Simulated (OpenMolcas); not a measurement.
# H2Se (hydrogen selenide): r2SCANh/ANO-RCC-VDZP (DKH3)

What is the vertical electron affinity of H2Se (hydrogen selenide) at r2SCANh/ANO-RCC-VDZP (DKH3)? 

The calculation is run with OpenMolcas 26.06.

**What was measured.**

NIST CCCBDB quotes, for the gas: dipole moment 0.63 D.

The results are compared with them further down.

## 1. The molecule

The species is H2Se (3 atoms), meant as a singlet with charge 0. As SMILES, `[SeH2]`. The shape is that of a PBE0-D4/def2-TZVP optimisation.

Bond lengths: Se1–H2 1.467 Å, Se1–H3 1.467 Å. Angles: H2–Se1–H3 91.2°.

## 2. Energy and gradient at r2SCANh/ANO-RCC-VDZP (DKH3)

File coord.xyz:

```xyz
3

Se     0.560660    -0.274700     0.280190
H      0.045430     1.091880     0.143880
H     -0.606090    -0.817190    -0.424060
```

File job.input:

```
&GATEWAY
 COORD=coord.xyz
 BASIS=ANO-RCC-VDZP
 GROUP=NoSym

&SEWARD
 RELATIVISTIC=R03O02
 EXPERT

&SCF
 KSDFT=HYB_MGGA_XC_R2SCANH
 PRORBITALS=1 1

&ALASKA
```

On the command line:

```sh
$ export MOLCAS_MEM=1860
$ pymolcas job.input > job.log
```

Log:

```text
--- Start Module: gateway ---
[...]
--- Stop Module: gateway /rc=_RC_ALL_IS_WELL_ ---
[...]
 ###    WARNING:  EXPERT option is ON!                                       ###
 ###############################################################################
               SEWARD will generate:
[...]
      Basis functions           37
[...]
--- Start Module: scf ---
[...]
       Convergence after   9 Iterations
[...]
::    Total KS-DFT energy                           -2431.1254256456
[...]
      Total spin, S                                     0.0000000000
[...]
      Total electronic charge=   36.000000
      Total            charge=   -0.000000
[...]
      Dipole Moment (debye):
      Origin of the operator (angstrom)=    0.5400   -0.2646    0.2699
                   X= -5.9557E-01               Y=  2.9180E-01               Z= -2.9763E-01           Total=  7.2694E-01
      Quadrupole Moment (debye*angstrom):
[...]
--- Stop Module: scf /rc=_RC_ALL_IS_WELL_ ---
[...]
--- Start Module: alaska ---
[...]
 *              Molecular gradients               *
 **************************************************
  Irreducible representation: a
 ------------------------------------------------------------------------------------------
                              X                       Y                       Z
 ------------------------------------------------------------------------------------------
  SE1              -2.95070211750392E-03    1.44063679616213E-03   -1.47514774354729E-03
  H2                1.22851890154996E-03   -1.43703575993914E-03    5.23118310290949E-04
  H3                1.72218321593931E-03   -3.60103621277474E-06    9.52029433253010E-04
 ------------------------------------------------------------------------------------------
--- Stop Module: alaska /rc=_RC_ALL_IS_WELL_ ---
[...]
```

It took 7.5 s on 1 thread of Arm Neoverse V1, shared host; peak memory 0.41 GiB.

## 3. The doublet anion, same level

coord.xyz is that of step 2.

File job.inp:

```
>>> EXPORT MOLCAS_PRINT=2

&GATEWAY
 Coord = coord.xyz
 Basis = ANO-RCC-VDZP
 Group = NoSym

&SEWARD
 Relativistic = R03O02
 Expert

&SCF
 UHF
 Charge = -1
 Spin = 2
 KSDFT = HYB_MGGA_XC_R2SCANH
 PrOrbitals = 1 1

&ALASKA
```

On the command line:

```sh
$ export MOLCAS_MEM=1860
$ pymolcas job.inp > job.log
```

Log:

```text
--- Start Module: gateway ---
[...]
--- Stop Module: gateway /rc=_RC_ALL_IS_WELL_ ---
[...]
 ###    WARNING:  EXPERT option is ON!                                       ###
 ###############################################################################
               SEWARD will generate:
[...]
      Basis functions           37
[...]
--- Start Module: scf ---
[...]
       Convergence after  14 Iterations
[...]
::    Total KS-DFT energy                           -2431.0786337280
[...]
      Total spin, S                                     0.5013261462
[...]
      Total electronic charge=   37.000000
      Total            charge=   -1.000000
[...]
      Dipole Moment (debye):
      Origin of the operator (angstrom)=    0.5400   -0.2646    0.2699
                   X=  1.1342E+00               Y= -5.5573E-01               Z=  5.6682E-01           Total=  1.3844E+00
      Center of Charge (angstrom)
[...]
--- Stop Module: scf /rc=_RC_ALL_IS_WELL_ ---
[...]
--- Start Module: alaska ---
[...]
 *              Molecular gradients               *
 **************************************************
  Irreducible representation: a
 ------------------------------------------------------------------------------------------
                              X                       Y                       Z
 ------------------------------------------------------------------------------------------
  SE1              -1.27648380623552E-01    6.25337334646310E-02   -6.37924145988755E-02
  H2                3.36796795476935E-02   -1.19585386873024E-01    5.61989210797786E-03
  H3                9.39687010758536E-02    5.70516534084076E-02    5.81725224908953E-02
 ------------------------------------------------------------------------------------------
--- Stop Module: alaska /rc=_RC_ALL_IS_WELL_ ---
[...]
```

Wall time 9.3 s (1 thread of Arm Neoverse V1, shared host); peak memory 0.41 GiB.

## 4. Summary of results

Level: r2SCANh/ANO-RCC-VDZP (DKH3).

| quantity | value |
| --- | --- |
| singlet H2Se: total energy | -2431.12543 Eh |
| singlet H2Se: dipole moment | 0.73 D |
| singlet H2Se: HOMO energy | -6.56 eV |
| singlet H2Se: LUMO energy | -0.13 eV |
| singlet H2Se: HOMO–LUMO gap | 6.43 eV |
| singlet H2Se: largest force on an atom | 0.185 eV/Å |
| doublet anion: total energy | -2431.07863 Eh |
| doublet anion: HOMO energy (highest over α and β) | 2.90 eV |
| doublet anion: LUMO energy (lowest over α and β) | 4.62 eV |
| doublet anion: ⟨S²⟩ | 0.753 |
| vertical electron affinity (to the doublet anion) | -1.273 eV |

In words: This program's gradients are faulty for this kind of reference, so any forces in the log (doublet anion) can't be trusted; the energy can. The anion lies 1.27 eV (123 kJ/mol) above the neutral: the electron isn't bound at this level, and such a value depends on the basis. Without diffuse functions anions come out too high. At r2SCANh/ANO-RCC-VDZP: Experiment gives 0.63 D for the dipole moment (NIST CCCBDB), so the computed value is 0.10 D (15 %) too high. Mulliken charges (doublet anion) run from -0.51 on H2 to +0.02 on Se1; they depend strongly on the basis. The HOMO (doublet anion) lies at positive energy, 2.90 eV; only total energies tell whether the electron is bound.
